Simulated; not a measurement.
# The first electron to leave Zr¹¹⁺

Zr¹¹⁺ stands in [Ar] 3d10 4s1. From which sub-shell is an electron easiest to take? Each removal is a run of its own. The parent's configuration is the lowest that an earlier search found at this level.

Program: a radial shooting solver on a logarithmic mesh, Libxc functionals. Level of theory: non-relativistic Kohn-Sham, PBE, spin-polarised, spherical densities, point nucleus; open shells are filled with parallel spins first. These are calculated values, not measurements, unless marked.

5 further runs of the same task are left out: 5 set aside as unsound or not needed.

## Step 1: The atom as given

| Item | Value |
| --- | --- |
| element | zirconium (Z = 40) |
| charge | +11 |
| electrons | 29 |
| configuration | [Ar] 3d10 4s1 |

Outer shells as boxes (Hund's rule):

Zr¹¹⁺
```
[Ar] core
3d [↑↓][↑↓][↑↓][↑↓][↑↓]
4s [↑ ]
```

## Step 2: The parent, Zr¹¹⁺

The parent was computed earlier with the same settings: E = -3502.428178 hartree. Its outer levels (eV):

```
  level  occupation  energy (eV)
  3s up           1      -590.02
3s down           1      -589.58
  3p up           3      -515.50
3p down           3      -515.04
  3d up           5      -379.78
3d down           5      -379.31
  4s up           1      -224.31
4s down           0      -221.48
```

## Step 3: Remove 4s: [Ar] 3d10

The run's settings:

```text
Z 40
configuration [Ar] 3d10
relativity non-relativistic
functional pbe,pbe
spin polarised
nucleus point
```

## Step 4: Remove 3d: [Ar] 3d9 4s1

The run's settings:

```text
Z 40
configuration [Ar] 3d9 4s1
relativity non-relativistic
functional pbe,pbe
spin polarised
nucleus point
```

## Step 5: Remove 3p: [Ne] 3s2 3p5 3d10 4s1

The run's settings:

```text
Z 40
configuration [Ne] 3s2 3p5 3d10 4s1
relativity non-relativistic
functional pbe,pbe
spin polarised
nucleus point
```

## Step 6: Remove 3s: [Ne] 3s1 3p6 3d10 4s1

The run's settings:

```text
Z 40
configuration [Ne] 3s1 3p6 3d10 4s1
relativity non-relativistic
functional pbe,pbe
spin polarised
nucleus point
```

Q: Predict the outcome of this session. Wanted: for each run, case; final configuration; Δ-SCF; −ε of the level emptied.

As calculated:

| case | final configuration | Δ-SCF (eV) | −ε of the level emptied (eV) |
| --- | --- | --- | --- |
| remove 4s | [Ar] 3d10 | 234.05 | 224.31 |
| remove 3d | [Ar] 3d9 4s1 | 401.79 | 379.31 |
| remove 3p | [Ne] 3s2 3p5 3d10 4s1 | 536.65 | 515.04 |
| remove 3s | [Ne] 3s1 3p6 3d10 4s1 | 611.00 | 589.58 |

What this shows: Removal from 4s costs least (234.05 eV), ahead of 3d (401.79 eV). 4s is also the highest occupied level of the parent. NIST lists 236.25 eV (measured), between the same two configurations. Relativity is left out here, which matters for elements this heavy.

**Sources of the measured values.**

From NIST: ionisation energy of Zr¹¹⁺ 236.252 ± 0.025 eV.

Cost: 5 timed runs behind this needed 0.1 to 0.12 s of wall time each (median 0.11 s), on one thread (processor not recorded).
